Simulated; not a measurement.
# InP₃: a line through an energy map, part 2 of 2

How does the energy of InP₃ (R-3m, No. 166; 8 atoms in the cell) vary with amplitude of mode 4 (73 cm⁻¹), at amplitude of mode 19 (390 cm⁻¹) = −0.012 Å?

DFT LDA, scalar-relativistic, plane waves, PAW.

**10. Point (0.000 Å, −0.012 Å)**

File input.yaml:

```yaml
crystal:
  lattice:
    - [3.690357363, 2.1306288169, 3.2380850011]
    - [-3.690357363, 2.1306288169, 3.2380850011]
    - [0.0, -4.2612576339, 3.2380850011]
  atoms:
    - { symbol: In, position: [0.2746269996, 0.2746269996, 0.2746269996] }
    - { symbol: In, position: [0.7253730004, 0.7253730004, 0.7253730004] }
    - { symbol: P, position: [0.7922732135, 0.2415343362, 0.7955249311] }
    - { symbol: P, position: [0.7955249311, 0.7922732135, 0.2415343362] }
    - { symbol: P, position: [0.2415343362, 0.7955249311, 0.7922732135] }
    - { symbol: P, position: [0.2044750689, 0.7584656638, 0.2077267865] }
    - { symbol: P, position: [0.7584656638, 0.2077267865, 0.2044750689] }
    - { symbol: P, position: [0.2077267865, 0.2044750689, 0.7584656638] }
basis:
  ecutwfc: 420
kpoints:
  mp_grid: { grid: [9, 9, 9] }
hamiltonian:
  xc: lda
  pseudopotentials: { kind: paw, paw: { folder: soft_1 } }
scf:
  occupations: { method: gaussian, width: 0.15 }
output:
  forces: true
  stress: true
  eigenvalues: true
```

The run is started by

```
> dft run input.yaml --threads 4 --pin off --max-ram 8192MiB --backend cpu --events-out ev --progress --plain --runs-dir out
```

Standard output, cut to the lines that bear on the results:

```text
Warning: <dir> the record states the generating functional pbe (its physics header spells it `PBE`), which answers neither for hamiltonian.xc's functional nor for the lda family's — results may be inconsistent (PPs are generated against a specific XC)
[...]
Warning: RAYON_NUM_THREADS=4 ignored (pool sized by the plan → 4); use --threads N
[...]
Pseudopotentials: kind: paw
Pseudopotential: In, paw, valence charge 13, recommended cutoff 420 eV (normal), <dir>
Pseudopotential: P, paw, valence charge 5, recommended cutoff 420 eV (normal), <dir>
Functional definition: SPW92
[...]
Crystal: 8 atoms, lattice volume = 152.762 Å³
Basis set: ecut = 420 eV, 2981 PW (Γ)
Bands: 36, of which v1, the nominal top of the filled ones, is band 28 counted from 1 (27 counted from 0)
Symmetry: 6 space group operations
Space group: R32 (ITA 155), of the structure as read, at distance tolerance 5.3e-5 Å
k-points: 85 of 729 (time reversal used)
[...]
SCF iter   1: F=—  HF=-15271.428758 eV  |F-HF|=—  |Δ(HF+E_count)|=         —  Δρ=3.37e-2  dr2=1.26e0  ethr=3.10e-3  ⟨swp⟩=10.2  Hψ=17725  notcnv=0
[...]
SCF iter   8: F=-15271.034690 eV  HF=-15271.034690 eV  |F-HF|=2.75e-8  |Δ(HF+E_count)|=   2.00e-7  Δρ=5.59e-6  dr2=5.69e-8  ethr=1.79e-10  ⟨swp⟩=12.8  Hψ=19326  notcnv=0
[...]
SCF converged after 8 iterations
Free energy (F): -15271.034690 eV
[...]
E sigma→0 (E₀):  -15271.027410 eV
Entropy (-TS):   -0.014561 eV (-1.820 meV/atom)
Fermi energy:    8.752721 eV
[...]
--- Forces (eV/Å), atoms counted from 1 ---
  atom   1  In     0.00000000     0.00000000    -0.00281903
  atom   2  In     0.00000000    -0.00000000     0.00281903
  atom   3  P      0.09795086     0.18386434    -0.01405218
  atom   4  P     -0.20820662    -0.00710423    -0.01405218
  atom   5  P      0.11025576    -0.17676011    -0.01405218
  atom   6  P      0.11025576     0.17676011     0.01405218
  atom   7  P      0.09795086    -0.18386434     0.01405218
  atom   8  P     -0.20820662     0.00710423     0.01405218
[...]
--- Stress (GPa, compression-positive) ---
        0.038874       0.000000       0.000000
        0.000000       0.038874      -0.000000
        0.000000      -0.000000       0.055419
  P = ⅓ Tr σ = 0.0444 GPa (0.444 kbar)
--- Band table (eV; the first three rows and the last of 85) ---
[...]
```

It took 14 s on 4 threads of Arm Neoverse V1, shared host; peak memory 0.6 GiB.

On the map this point reads 7 meV.

**11. Variant: xc_grid 3, occupations.method tetrahedron, ecutwfc left out, width left out**

Edit input.yaml of step 10 so:

```diff
@@ -15,3 +15,3 @@
 basis:
-  ecutwfc: 420
+  xc_grid: 3
 kpoints:
@@ -22,6 +22,6 @@
 scf:
-  occupations: { method: gaussian, width: 0.15 }
+  occupations: { method: tetrahedron }
 output:
   forces: true
+  eigenvalues: true
   stress: true
-  eigenvalues: true
```

The run is started by

```
> dft run input.yaml --threads 4 --pin off --max-ram 8192MiB --backend cpu --events-out ev --progress --plain --runs-dir out
```

Standard output, cut to the lines that bear on the results:

```text
Warning: output.forces, output.stress, relax.cell or npt_langevin: where a Kohn–Sham band that disperses or a degenerate level is filled in part under the method tetrahedron, the forces or the stress that this run publishes need not agree with its energy (scf.occupations.method in the [...]
Warning: <dir> the record states the generating functional pbe (its physics header spells it `PBE`), which answers neither for hamiltonian.xc's functional nor for the lda family's — results may be inconsistent (PPs are generated against a specific XC)
[...]
Warning: RAYON_NUM_THREADS=4 ignored (pool sized by the plan → 4); use --threads N
[...]
[... 4 set-up lines as earlier in the session ...]
[...]
Crystal: 8 atoms, lattice volume = 152.762 Å³
Basis set: ecut = 420 eV, 2981 PW (Γ), exchange–correlation on 108×108×108 points (27 copies of the dense FFT grid, shifted against one another)
Bands: 36, of which v1, the nominal top of the filled ones, is band 28 counted from 1 (27 counted from 0)
[...]
SCF iter   8: F=-15271.029422 eV  HF=-15271.029422 eV  |F-HF|=2.41e-8  |Δ(HF+E_count)|=   1.02e-6  Δρ=4.85e-6  dr2=5.15e-8  ethr=1.79e-10  ⟨swp⟩=9.1  Hψ=17399  notcnv=0
[...]
SCF converged after 8 iterations
Stability not checked: this state was not tested for a lower state beside it, because cold or Methfessel-Paxton smearing, or corrected tetrahedra, fill the levels in a way that the test cannot read (fill_not_monotonic; see scf.lower_state_search)
Free energy (F): -15271.029422 eV
[...]
E sigma→0 (E₀):  -15271.029422 eV
Entropy (-TS):   0.000007 eV (0.001 meV/atom)
Fermi energy:    8.699532 eV
[...]
--- Forces (eV/Å), atoms counted from 1 ---
  atom   1  In    -0.00000000    -0.00000000     0.01742029
  atom   2  In     0.00000000     0.00000000    -0.01742029
  atom   3  P      0.08836270     0.19005135    -0.00210550
  atom   4  P     -0.20877065    -0.01850133    -0.00210550
  atom   5  P      0.12040795    -0.17155002    -0.00210550
  atom   6  P      0.12040795     0.17155002     0.00210550
  atom   7  P      0.08836270    -0.19005135     0.00210550
  atom   8  P     -0.20877065     0.01850133     0.00210550
[...]
--- Stress (GPa, compression-positive) ---
       -0.007439      -0.000000       0.000000
        0.000000      -0.007439       0.000000
        0.000000       0.000000      -0.042828
  P = ⅓ Tr σ = -0.0192 GPa (-0.192 kbar)
--- Band table (eV; the first three rows and the last of 85) ---
[...]
```

Wall time 14 s (4 threads of Arm Neoverse V1, shared host); peak memory 0.61 GiB.

| run | ending | energy change | pressure (GPa) | gap (eV) | force (eV/Å) | cycles | time |
| --- | --- | --- | --- | --- | --- | --- | --- |
| step 10 | converged | 0 | 0.0 | 0.00 | 0.21 | 8 | 14 s |
| variant | converged | -0.3 meV/atom (σ→0) | 0.0 | 0.00 | 0.21 | 8 | 14 s |

Changing the numerical grids and smearing leaves the energy as it was (-0.3 meV/atom).

**12. Results**

The summary covers parts 1 to 2.

| amplitude of mode 4 (73 cm⁻¹), largest displacement (Å) | step | energy (meV) | slope (meV per Å) | pressure (GPa) | largest force on an atom (eV/Å) |
| --- | --- | --- | --- | --- | --- |
| −0.219 | 3 | 128 | −1110 | 0.006 | 0.51 |
| −0.175 | 4 | 85 | −884 | 0.018 | 0.40 |
| −0.131 | 6 | 51 | −660 | 0.029 | 0.30 |
| −0.088 | 7 | 27 | −439 | 0.037 | 0.22 |
| −0.044 | 8 | 12 | −219 | 0.043 | 0.21 |
| 0.000 | 10 | 7 | 0 | 0.044 | 0.21 |
| 0.044 | – | 12 | 219 | 0.043 | 0.21 |
| 0.088 | – | 27 | – | 0.037 | 0.22 |
| 0.131 | – | 51 | – | 0.029 | 0.30 |
| 0.175 | – | 85 | – | 0.018 | 0.40 |
| 0.219 | – | 128 | – | 0.006 | 0.51 |

Energies count from the relaxed high-symmetry cell. Rows without a step come from runs not printed here or follow by symmetry. Slopes come from the forces (and the stress, where the cell changes), not from differences of energies.

| run | outcome |
| --- | --- |
| step 5, run with xc revpbe, ecutwfc left out (against step 4) | converged; the pressure goes from 0.0 to 6.7 GPa; the largest force goes from 0.40 to 0.43 eV/Å |
| step 9, run with mp_grid.grid [6, 6, 6] (against step 8) | -1.8 meV/atom |
| step 11, run with xc_grid 3, occupations.method tetrahedron, ecutwfc left out, width left out (against step 10) | -0.3 meV/atom |

What this shows: Along the line the energy is lowest at 0.000 Å, 7 meV from the zero. Energies and slopes round the minimum, fitted together, put the minimum at 0.0000 Å, with a curvature of about 5000 meV per Å². The highest point computed, at −0.219 Å, lies 121 meV above the lowest. This is one cut through a surface in two coordinates; the map's lowest point lies off it. A rigid map gives upper bounds: relaxing the other coordinates can only lower a point.
